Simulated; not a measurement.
# SiC: La on a Si site, part 2 of 3

Aim: put La on a Si site into a supercell of SiC, relax it, and see where its spin, its levels and any extra charge sit.

DFT PBE, scalar-relativistic, plane waves, PAW. The steps go on from the part before.

## (4) The neutral defect

Contents of input.yaml:

```yaml
crystal:
  lattice:
    - [-4.614, 2.663894, 5.048]
    - [4.614, -2.663894, 5.048]
    - [4.614, 7.991682, -5.048]
  atoms:
    - { symbol: La, position: [0.819469796, 0.1885419663, 9.60425e-05], spin: 0.06 }
    - { symbol: Si, position: [0.336267213, 0.6720432529, -2.04925e-05] }
    - { symbol: Si, position: [0.1732495747, 0.0021670147, 0.1752006047] }
    - { symbol: Si, position: [0.6624929328, 0.5109341203, 0.1713689652] }
    - { symbol: Si, position: [0.5052451144, 0.8407617441, 0.3378209143] }
    - { symbol: Si, position: [0.0071895662, 0.3315066738, 0.3394225932] }
    - { symbol: Si, position: [0.8351333763, 0.6653501815, 0.4983810672] }
    - { symbol: Si, position: [0.3367555901, 0.1669506141, 0.5015778026] }
    - { symbol: Si, position: [0.1673934318, 0.5029897809, 0.6621234689] }
    - { symbol: Si, position: [0.6677244814, -0.0079050126, 0.6606215812] }
    - { symbol: Si, position: [0.4910684277, 0.3395279274, 0.8286085362] }
    - { symbol: Si, position: [-0.0020199553, 0.8270059396, 0.8247588976] }
    - { symbol: Si, position: [0.3991482062, 0.0838972285, -2.77773e-05] }
    - { symbol: Si, position: [0.9280889492, 0.5965825538, -5.4223e-06] }
    - { symbol: Si, position: [0.7551649455, 0.914860755, 0.1721127989] }
    - { symbol: Si, position: [0.2662686704, 0.4267042455, 0.1712905086] }
    - { symbol: Si, position: [0.0869620675, 0.749190092, 0.3340197607] }
    - { symbol: Si, position: [0.5864993903, 0.2506435644, 0.3345956304] }
    - { symbol: Si, position: [0.4195321969, 0.5833795828, 0.4989471311] }
    - { symbol: Si, position: [0.9205429074, 0.0843909869, 0.5010699182] }
    - { symbol: Si, position: [0.7529420343, 0.4151983519, 0.6659871267] }
    - { symbol: Si, position: [0.2519077378, 0.9160812237, 0.6654132621] }
    - { symbol: Si, position: [0.0950213908, 0.2555844756, 0.828739342] }
    - { symbol: Si, position: [0.5830883416, 0.7428472465, 0.8279595136] }
    - { symbol: C, position: [0.0708370076, 0.394212075, -5.8413e-06], spin: 0.15 }
    - { symbol: C, position: [0.5289679259, 0.8641253046, 4.04483e-05] }
    - { symbol: C, position: [0.3540277278, 0.1900957481, 0.1719663938] }
    - { symbol: C, position: [0.8580669627, 0.6813850956, 0.1646379884] }
    - { symbol: C, position: [0.6906786054, 0.0242349498, 0.3366676241] }
    - { symbol: C, position: [0.1893439237, 0.5195301753, 0.3324099445] }
    - { symbol: C, position: [0.022734263, 0.8541426347, 0.4990570659] }
    - { symbol: C, position: [0.5236822965, 0.3551010764, 0.5009256832] }
    - { symbol: C, position: [0.3540359641, 0.6876049161, 0.6633541072] }
    - { symbol: C, position: [0.8569210572, 0.1871364197, 0.6676264765] }
    - { symbol: C, position: [0.6933892359, 0.5167580734, 0.8353879243] }
    - { symbol: C, position: [0.1819832914, 0.0181963642, 0.8280123935] }
    - { symbol: C, position: [0.5349963017, 0.299414877, -4.46535e-05], spin: 0.17 }
    - { symbol: C, position: [0.1107004832, 0.7848074684, -4.87183e-05] }
    - { symbol: C, position: [0.9573857526, 0.0926535873, 0.1954768575], spin: 0.2 }
    - { symbol: C, position: [0.4449613642, 0.6230748489, 0.1728210312] }
    - { symbol: C, position: [0.278404751, 0.9363376842, 0.3386498603] }
    - { symbol: C, position: [0.7736100351, 0.4356993904, 0.3312469385] }
    - { symbol: C, position: [0.6057428054, 0.7668777268, 0.4946532373] }
    - { symbol: C, position: [0.1110964844, 0.2721992379, 0.5053579032] }
    - { symbol: C, position: [0.9397290974, 0.5977241226, 0.6613457494] }
    - { symbol: C, position: [0.4423489616, 0.1044682261, 0.668720026] }
    - { symbol: C, position: [0.2721399924, 0.450305709, 0.8271073538] }
    - { symbol: C, position: [0.7618782811, 0.8973335446, 0.8045943255], spin: 0.2 }
magnetization:
  spin_polarized: true
basis:
  ecutwfc: 420
  fft_grid_basis: typed
kpoints:
  mp_grid: { grid: [2, 2, 2] }
hamiltonian:
  xc: pbe
  pseudopotentials: { kind: paw }
scf:
  occupations: { method: gaussian, width: 0.05 }
output:
  forces: true
  stress: false
  eigenvalues: true
  bader: true
  write_density: true
  volumetric_format: npy
  populations: true
```

Launch:

```sh
> dft run input.yaml --threads 4 --pin off --max-ram 10240MiB --backend cpu --events-out ev --progress --plain --runs-dir out
```

The program printed:

```text
Warning: where an SCF of this run starts from atoms to list the orders of its open shells, La (site 0, from 0) starts with 0.13 μB on its 4f shell, in the place of the 0.06 μB that the deck gives it: an open f shell starts with all that it can hold by Hund's first rule. To start from spheres of the given moment, type scf.initial_density.shell_occupations: []
Warning: RAYON_NUM_THREADS=4 ignored (pool sized by the plan → 4); use --threads N
La: projections on atomic orbitals take those of the free atom [Kr 4d10] 4f0 5s2 5p6 5d1 6s2, of charge +0.00 (hamiltonian.pseudopotentials.projection_atoms); the dataset's partial waves leave at most 1.9e-5 of an orbital's norm unspanned inside its sphere
[... 10 set-up lines as earlier in the session ...]
Crystal: 48 atoms, lattice volume = 496.368 Å³
Basis set: ecut = 420 eV, 9659 PW (Γ), exchange–correlation on 100×100×144 points (8 copies of the dense FFT grid, shifted against one another)
Bands: 148, of which v1, the nominal top of the filled ones, is band 100 counted from 1 (99 counted from 0)
[... 2 set-up lines as earlier in the session ...]
Magnetic group: BNS 1.1 (UNI 1), of the structure as read, at distance tolerance 7.9e-5 Å
k-points: 8
[... 7 set-up lines as earlier in the session ...]
Initial density: superposition of atomic densities (chi_scale 0.1, normalization cell, long waves kept (reshape's long-wave potential 0.25 eV rms))
Starting moments: Σ|m| = 0.78 μB on 5 of 48 sites
[... 2 set-up lines as earlier in the session ...]
SCF iter   1: F=—  HF=-26906.077343 eV  |F-HF|=—  |Δ(HF+E_count)|=         —  Δρ=7.59e-2 (↑7.48e-2 ↓7.59e-2)  dr2=1.65e2  dr2_m=3.05e-2  M=0.244 μB ∫|m|=0.301 μB  β_m=0.30  ethr=3.10e-3  ⟨swp⟩=5.5  Hψ=10407  notcnv=0  defer=321
Mixer restart at iter 1: flushing history
preconditioner: auto → Kerker (q_TF=auto, 2.343 Å⁻¹)  [metal: Δε(μ)=0.030 eV  Ē_g=11.774 eV  σ=0.050 eV  W_gap=0.32  n_scr=102 (ndim 8)  ℏωp=23.4 eV  f_vac=0.000  D(μ)=8.25/eV (n_scr^D=36)]
spin=Collinear: Kerker preconditioning applied to the charge; magnetization (m = ρ↑ − ρ↓) channel mixes plain (no charge-response kernel on spin).
SCF iter   2: F=—  HF=-26895.245884 eV  |F-HF|=—  |Δ(HF+E_count)|=    1.08e1  Δρ=4.76e-2 (↑4.76e-2 ↓4.67e-2)  dr2=5.94e1  dr2_m=5.48e-2  M=0.797 μB ∫|m|=0.810 μB  β_m=0.46  ethr=3.10e-3  ⟨swp⟩=3.5  Hψ=4524  notcnv=0  defer=680
SCF iter   3: F=—  HF=-26901.252386 eV  |F-HF|=—  |Δ(HF+E_count)|=    6.01e0  Δρ=1.89e-2 (↑1.80e-2 ↓1.89e-2)  dr2=1.66e1  dr2_m=7.30e-3  M=0.707 μB ∫|m|=0.746 μB  β_m=0.50  ethr=3.10e-3  ⟨swp⟩=3.9  Hψ=4180  notcnv=0  defer=680
SCF iter   4: F=—  HF=-26900.959285 eV  |F-HF|=—  |Δ(HF+E_count)|=   2.93e-1  Δρ=1.06e-2 (↑9.78e-3 ↓1.06e-2)  dr2=7.28e0  dr2_m=1.05e-2  M=0.585 μB ∫|m|=0.647 μB  β_m=0.75  ethr=3.10e-3  ⟨swp⟩=3.1  Hψ=3904  notcnv=0  defer=634
SCF iter   5: F=—  HF=-26899.701872 eV  |F-HF|=—  |Δ(HF+E_count)|=    1.26e0  Δρ=4.61e-3 (↑2.88e-3 ↓4.61e-3)  dr2=4.57e-1  dr2_m=1.52e-2  M=0.855 μB ∫|m|=0.888 μB  β_m=0.87  ethr=3.10e-3  ⟨swp⟩=3.8  Hψ=2862  notcnv=0  defer=634
SCF iter   6: F=—  HF=-26899.906323 eV  |F-HF|=—  |Δ(HF+E_count)|=   2.04e-1  Δρ=1.37e-3 (↑1.37e-3 ↓1.32e-3)  dr2=1.12e-1  dr2_m=1.42e-3  M=0.987 μB ∫|m|=1.045 μB  β_m=0.93  ethr=2.30e-4  ⟨swp⟩=2.2  Hψ=4245  notcnv=0  defer=664
preconditioner: auto → Resta (q_TF=auto, 2.343 Å⁻¹)  ε∞=5.1  [insulator: Δε(μ)=0.120 eV  Ē_g=11.605 eV  σ=0.050 eV  W_gap=0.91  n_scr=102 (ndim 8)  ℏωp=23.4 eV  f_vac=0.000  D(μ)=0.83/eV (n_scr^D=0)  ε∞_Penn≈5.1]
spin=Collinear: Resta preconditioning applied to the charge; magnetization (m = ρ↑ − ρ↓) channel mixes plain (no charge-response kernel on spin).
SCF iter   7: F=—  HF=-26899.890890 eV  |F-HF|=—  |Δ(HF+E_count)|=   1.54e-2  Δρ=7.15e-4 (↑6.48e-4 ↓7.15e-4)  dr2=1.25e-2  dr2_m=1.10e-4  M=0.992 μB ∫|m|=1.065 μB  β_m=0.91  ethr=5.63e-5  ⟨swp⟩=3.2  Hψ=3418  notcnv=0  defer=664
SCF iter   8: F=—  HF=-26899.892636 eV  |F-HF|=—  |Δ(HF+E_count)|=   1.75e-3  Δρ=2.94e-4 (↑2.49e-4 ↓2.94e-4)  dr2=2.68e-3  dr2_m=4.20e-5  M=0.991 μB ∫|m|=1.065 μB  β_m=0.88  ethr=6.27e-6  ⟨swp⟩=2.0  Hψ=3677  notcnv=0  defer=664
SCF iter   9: F=—  HF=-26899.892237 eV  |F-HF|=—  |Δ(HF+E_count)|=   4.00e-4  Δρ=1.19e-4 (↑9.58e-5 ↓1.19e-4)  dr2=3.79e-4  dr2_m=1.21e-5  M=0.992 μB ∫|m|=1.065 μB  β_m=0.94  ethr=1.34e-6  ⟨swp⟩=2.4  Hψ=3458  notcnv=0  defer=664
SCF iter  10: F=—  HF=-26899.892178 eV  |F-HF|=—  |Δ(HF+E_count)|=   5.86e-5  Δρ=3.75e-5 (↑2.06e-5 ↓3.75e-5)  dr2=2.00e-5  dr2_m=1.09e-6  M=0.992 μB ∫|m|=1.065 μB  β_m=0.92  ethr=1.90e-7  ⟨swp⟩=2.0  Hψ=3980  notcnv=0  defer=664
SCF iter  11: F=—  HF=-26899.892173 eV  |F-HF|=—  |Δ(HF+E_count)|=   4.80e-6  Δρ=1.21e-5 (↑1.21e-5 ↓1.15e-5)  dr2=2.92e-6  dr2_m=6.83e-8  M=0.992 μB ∫|m|=1.065 μB  β_m=0.86  ethr=1.01e-8  ⟨swp⟩=2.0  Hψ=3962  notcnv=0  defer=664
SCF iter  12: F=—  HF=-26899.892173 eV  |F-HF|=—  |Δ(HF+E_count)|=   1.10e-7  Δρ=3.85e-6 (↑3.85e-6 ↓3.58e-6)  dr2=3.03e-7  dr2_m=3.63e-9  M=0.992 μB ∫|m|=1.065 μB  β_m=0.87  ethr=1.47e-9  ⟨swp⟩=2.0  Hψ=3862  notcnv=0  defer=664
SCF iter  13: F=—  HF=-26899.892173 eV  |F-HF|=—  |Δ(HF+E_count)|=   1.00e-7  Δρ=1.32e-6 (↑1.12e-6 ↓1.32e-6)  dr2=3.01e-8  dr2_m=1.36e-9  M=0.992 μB ∫|m|=1.065 μB  β_m=0.88  ethr=1.52e-10  ⟨swp⟩=2.0  Hψ=3834  notcnv=0  defer=664
SCF iter  14: F=-26899.892173 eV  HF=-26899.892173 eV  |F-HF|=5.17e-10  |Δ(HF+E_count)|=   1.03e-8  Δρ=3.60e-7 (↑3.00e-7 ↓3.60e-7)  dr2=2.76e-9  dr2_m=6.99e-11  M=0.992 μB ∫|m|=1.065 μB  ethr=1.51e-11  ⟨swp⟩=12.9  Hψ=15667  notcnv=0
SCF 1 converged in 14 iterations: F = -26899.892173 eV  dr2 = 2.76e-9
SCF converged after 14 iterations
Magnetization: 0.9917 μB (99.9959 up, 99.0041 down)
Absolute magnetization: 1.0660 μB (∫|ρ↑−ρ↓|, with the PAW one-centre terms)
Spin contamination: 0.0033 ħ² per cell (⟨S²⟩ above its minimum at these occupations)
Per-site moments (μB) at R_I (Å): [(0.06130527569652901, 0.9409443945402228), (0.0010396491231132639, 0.779755047265954), (0.0009599616464419684, 0.7424535351754291), (0.0005623023966552115, 0.7579339601024894), (0.0029705716099982606, 0.7546440623332031), (0.00035729719296158727, 0.7507701742222761), (0.0003121044548852931, 0.7719637990316418), (0.0003140779618977864, 0.771984604978067), (0.002968641594106537, 0.7545890092174848), (0.0003556790395595964, 0.7505729605528105), (0.00056438176607561, 0.7578884832371989), (0.0009601257389120078, 0.7425295120268756), (0.000414305078041041, 0.752341881331625), (0.0021165887851510258, 0.7685650685835076), (0.0009655483862627952, 0.7498819761489641), (-0.00012737777685177263, 0.7531946511623838), (4.7011459253283576e-5, 0.7745403769254038), (0.0001221877738781314, 0.7713058454013348), (0.00024999835750502735, 0.7741251194932393), (0.0002514369349883611, 0.7740544891387405), (4.792237368279339e-5, 0.7745841840810511), (0.00012405989870933995, 0.7713312175388908), (-0.00012219875744930625, 0.7529847396484634), (0.000953286859910221, 0.7498461556744765), (0.14866340516412607, 0.7529847396484634), (0.00947504987684955, 0.7908198435184852), (0.006877173620621767, 0.7697882531027121), (0.0050996913909929775, 0.7784214846986623), (0.003913122876760214, 0.7706004586597753), (0.0013801303758217173, 0.7752566147086072), (0.0005196184212987835, 0.7745403769254038), (0.0005205706609776685, 0.7745841840810511), (0.0038868843595006473, 0.7705344055319551), (0.001398975262845041, 0.7752937911033179), (0.005088214568416416, 0.7784031955222328), (0.006872472631919445, 0.7698084808142902), (0.16531447723291273, 0.752341881331625), (0.029883866790817847, 0.7723814370852949), (0.01931036132042537, 0.7424535351754291), (0.029726560538706124, 0.7546440623332031), (0.004258160551990808, 0.7600988096043394), (0.0021057646559193336, 0.7776685664835872), (0.0039314083963971295, 0.7594704280346958), (0.0039585480695393275, 0.7594716814524448), (0.004242614561710175, 0.7601063071381897), (0.0021089707921896693, 0.7776140396081047), (0.029750320622360323, 0.7545890092174848), (0.019067653030950905, 0.7425295120268756)]
Free energy (F): -26899.892173 eV
Harris-Foulkes:  -26899.892173 eV  (|F-HF|=5.17e-10)
Internal energy: -26899.891461 eV  (E = F + TS)
E sigma→0 (E₀):  -26899.891817 eV
Entropy (-TS):   -0.000712 eV (-0.015 meV/atom)
Fermi energy:    10.602590 eV
--- Per-component energies (eV) ---
  E_band       = 741.299549
  E_kinetic    = 3446.840005
  E_local      = -2736.165016  (includes V_loc(G=0)·N_el)
  E_nonlocal   = 1323.619816
  E_hartree    = 866.719061
  E_xc         = -2628.906479
  E_vxc        = -2742.267700  (∫ρ·V_xc dr)
  E_paw        = -19596.167067  (= ΣΔE_a)
  E_vpaw       = -284.166481  (= ΣTr[D̂ρ^β])
  E_aug_tail   = 0.000317  (compensation charges beyond the density's cutoff)
  E_ewald      = -7575.832098
  E_smearing   = -0.000712  (= −TS)
  E_closure    = 0.000000  (closes the sum)
  Σ components = -26899.892173   (vs F -26899.892173, Δ=0.00e0)
--- Forces (eV/Å), atoms counted from 1 ---
  atom   1  La    -0.00463073    -0.00145521     0.00748039
  atom   2  Si     0.00065206    -0.00001063     0.00322026
  atom   3  Si    -0.00417988     0.00738433     0.00568242
  atom   4  Si     0.00073915     0.00249051     0.00492730
  atom   5  Si     0.00088814     0.00206000     0.00846896
  atom   6  Si     0.01835514     0.00115633     0.00878009
  atom   7  Si    -0.00479250    -0.00390978     0.00720326
  atom   8  Si     0.00421822     0.00923736     0.00644307
  atom   9  Si    -0.00233852     0.00410071     0.00582020
  atom  10  Si     0.00837188    -0.02072084     0.01947129
  atom  11  Si    -0.00558669    -0.00612387     0.01532450
  atom  12  Si    -0.00375139    -0.00016690     0.00742491
  atom  13  Si    -0.00070281     0.00222502    -0.01387695
  atom  14  Si     0.00579446    -0.00464332    -0.01314773
  atom  15  Si    -0.00273062    -0.00754170    -0.01264165
  atom  16  Si     0.00646739     0.00775768     0.00383414
  atom  17  Si    -0.00472315     0.00023189    -0.00820846
  atom  18  Si     0.00440779    -0.00254999    -0.00398250
  atom  19  Si    -0.00774229    -0.00478432    -0.00878757
  atom  20  Si     0.00314015     0.01197131    -0.00259919
  atom  21  Si    -0.00201905     0.00615020    -0.01353375
  atom  22  Si     0.00513821    -0.00597393    -0.00541456
  atom  23  Si    -0.01511605    -0.01444985    -0.00951865
  atom  24  Si    -0.00012619     0.00395251    -0.01919157
  atom  25  C      0.01110686     0.00240541    -0.00603182
  atom  26  C      0.00161943    -0.00467326     0.00530916
  atom  27  C     -0.00098641    -0.00495311     0.00132904
  atom  28  C     -0.00511324     0.00158547    -0.00117260
  atom  29  C     -0.00160616    -0.00117843     0.00084954
  atom  30  C     -0.00080072    -0.00906449    -0.00529572
  atom  31  C     -0.00332798     0.00132299    -0.00012081
  atom  32  C     -0.00081361     0.00345030    -0.00124253
  atom  33  C      0.00058301     0.00101756     0.00447529
  atom  34  C      0.00656125     0.00166759    -0.00178828
  atom  35  C     -0.00591401    -0.00016781     0.00479927
  atom  36  C     -0.00176900     0.00740700     0.00463276
  atom  37  C      0.00476255     0.00479985     0.00783093
  atom  38  C      0.00308672     0.00373392     0.00521238
  atom  39  C     -0.00384479    -0.00425846    -0.00055003
  atom  40  C     -0.00064575    -0.00128076     0.00140246
  atom  41  C      0.00000081    -0.01136415     0.00057791
  atom  42  C     -0.00879775    -0.00447194    -0.00006639
  atom  43  C     -0.00177404     0.00345572    -0.00170470
  atom  44  C     -0.00194864    -0.00332509    -0.00217925
  atom  45  C      0.00825069     0.00051796     0.00050710
  atom  46  C      0.00054352     0.00808232    -0.00411938
  atom  47  C      0.00471622     0.00657448    -0.00248430
  atom  48  C     -0.00360671     0.01232097    -0.00334746
  max |Σ_I F_I| component: 1.50e-5 eV/Å
--- Band table (eV; the first three rows and the last of 16) ---
[... 4 lines left out ...]
--- Löwdin populations: 48 sites ---
  site symbol       q [e]    m [muB]
     0     La     10.6038     0.1421
     1     Si      2.9116    -0.0009
     2     Si      2.8935     0.0001
     3     Si      2.9047    -0.0056
     4     Si      2.9060     0.0056
     5     Si      2.9043    -0.0001
     6     Si      2.9174     0.0005
     7     Si      2.9173     0.0005
     8     Si      2.9059     0.0056
     9     Si      2.9041    -0.0001
    10     Si      2.9045    -0.0056
    11     Si      2.8934     0.0001
    12     Si      2.9022    -0.0045
    13     Si      2.9150    -0.0026
    14     Si      2.9093     0.0001
    15     Si      2.9039    -0.0075
    16     Si      2.9206     0.0000
    17     Si      2.9180    -0.0005
    18     Si      2.9156     0.0003
    19     Si      2.9156     0.0003
    20     Si      2.9208     0.0001
    21     Si      2.9181    -0.0005
    22     Si      2.9038    -0.0075
    23     Si      2.9094     0.0001
    24      C      4.8702     0.2550
    25      C      4.9752     0.0168
    26      C      5.0002     0.0113
    27      C      4.9807     0.0088
    28      C      5.0063     0.0060
    29      C      4.9890     0.0026
    30      C      4.9958     0.0010
    31      C      4.9958     0.0010
    32      C      5.0062     0.0060
    33      C      4.9889     0.0026
    34      C      4.9806     0.0088
    35      C      5.0001     0.0113
    36      C      4.8416     0.2838
    37      C      4.9887     0.0464
    38      C      4.9527     0.0345
    39      C      4.9927     0.0438
    40      C      5.0067     0.0066
    41      C      4.9888     0.0034
    42      C      5.0059     0.0064
    43      C      5.0058     0.0065
    44      C      5.0068     0.0066
    45      C      4.9889     0.0034
    46      C      4.9929     0.0439
    47      C      4.9530     0.0341
  spilling = 0.009887 (of n_electrons = 199.000000)
--- Bader charges: 48 sites ---
  site symbol  charge [e]  shift [e]    m [muB]
     0     La      1.5900     0.0012     0.1163
     1     Si      2.7538     0.0152     0.0009
     2     Si      2.8230     0.0162     0.0010
     3     Si      2.7903     0.0156     0.0002
     4     Si      2.8447     0.0167     0.0035
     5     Si      2.7922     0.0162     0.0005
     6     Si      2.7840     0.0159     0.0004
     7     Si      2.7841     0.0159     0.0004
     8     Si      2.8448     0.0167     0.0035
     9     Si      2.7926     0.0159     0.0005
    10     Si      2.7908     0.0156     0.0002
    11     Si      2.8231     0.0157     0.0010
    12     Si      2.7990     0.0156     0.0010
    13     Si      2.7730     0.0156     0.0021
    14     Si      2.7854     0.0154     0.0010
    15     Si      2.7934     0.0149    -0.0003
    16     Si      2.7845     0.0159     0.0002
    17     Si      2.7884     0.0157     0.0001
    18     Si      2.7854     0.0154     0.0004
    19     Si      2.7853     0.0154     0.0004
    20     Si      2.7842     0.0159     0.0002
    21     Si      2.7881     0.0157     0.0001
    22     Si      2.7937     0.0149    -0.0003
    23     Si      2.7852     0.0154     0.0010
    24      C     -2.4950     0.0117     0.2484
    25      C     -2.7249     0.0144     0.0152
    26      C     -2.7923     0.0161     0.0111
    27      C     -2.7677     0.0149     0.0078
    28      C     -2.7994     0.0165     0.0071
    29      C     -2.7752     0.0155     0.0026
    30      C     -2.7821     0.0154     0.0009
    31      C     -2.7821     0.0154     0.0009
    32      C     -2.7992     0.0165     0.0071
    33      C     -2.7749     0.0155     0.0027
    34      C     -2.7674     0.0149     0.0078
    35      C     -2.7921     0.0161     0.0111
    36      C     -2.4467     0.0128     0.2749
    37      C     -2.7610     0.0153     0.0482
    38      C     -2.6382     0.0131     0.0360
    39      C     -2.7791     0.0151     0.0519
    40      C     -2.8037     0.0165     0.0076
    41      C     -2.7723     0.0151     0.0032
    42      C     -2.8057     0.0165     0.0071
    43      C     -2.8055     0.0165     0.0072
    44      C     -2.8038     0.0165     0.0076
    45      C     -2.7726     0.0151     0.0032
    46      C     -2.7794     0.0151     0.0520
    47      C     -2.6386     0.0124     0.0356
  estimated error of the sums over rays = 7.5e-4 e
```

Run time: 2.1 min. Hardware: 4 threads of AMD EPYC 9R45 (Zen 5), shared host; peak memory 2.5 GiB.

Spin density, up less down.

Spin density, up less down in a lattice plane of the grid's cell (edges 7.34 and 7.34 Å, at 0.000 of the third edge), which holds La and Si and C.

Ten even steps from '0' (-5.28 × 10⁻³ e/Å³) to '9' (268.31 × 10⁻³ e/Å³):
```
000000000000000000000000
000000000000000000000000
000100000000000000000000
000100000000000000000000
012100000000000000000000
011100000000000000000000
000000000000000000000000
000000000000000000000000
001100000000000000000000
013210000000000000000000
017731000000000000000000
345420000012310000000011
794000000126930110000013
342000000136868520000001
000000000011048420000000
000000000000012100000110
000000000000000000000231
000000000000000001100121
000000000000000000000000
000000000000000000000000
```
Columns run along the first of these edges and rows up along the second, over one cell in 24 and 20 even steps from the bottom left corner. Atoms in the plane (fractional): La at (0.82, 0.19), Si at (0.34, 0.67), Si at (0.40, 0.08), Si at (0.93, 0.60), C at (0.07, 0.39), C at (0.53, 0.86), C at (0.53, 0.30), C at (0.11, 0.78).

**How large is the moment, and where does it sit?**

The supercell carries 1.0 μB. The unpaired spin is localised: about 75 % lies on the atoms within 3.2 Å of the site, which are 30 % of all atoms; mostly on two C atoms 2.4 Å from the site (50 % together), the La atom at the site (10 %) and two C atoms 4.8 Å from the site (10 % together).

Density of the defect cell less that of the perfect one in a lattice plane of the grid's cell (edges 7.34 and 7.34 Å, at 0.000 of the third edge), which holds La and Si and C.

Ten even steps from '0' (-0.96 e/Å³) to '9' (1.60 e/Å³):
```
333333333333333333333333
333433333333333333333333
334444333333333333333333
333333333333333333333333
333333333333333333333333
333333333333333333333333
333333333333333333333333
333333333333333333333333
444443333333333333333333
455544333333333333333333
357654333334444333333332
245754433344554333333321
134554333446774212344320
012343333457863002577531
223333333457742003688753
333333333445531025788985
333333333344332246999985
333333333334333346898754
333333333334333334555433
333333333333333333333333
```
Columns run along the first of these edges and rows up along the second, over one cell in 24 and 20 even steps from the bottom left corner. Atoms in the plane (fractional): La at (0.82, 0.19), Si at (0.34, 0.67), Si at (0.40, 0.08), Si at (0.93, 0.60), C at (0.07, 0.39), C at (0.53, 0.86), C at (0.53, 0.30), C at (0.11, 0.78).

(Continued in part 3 of 3.)
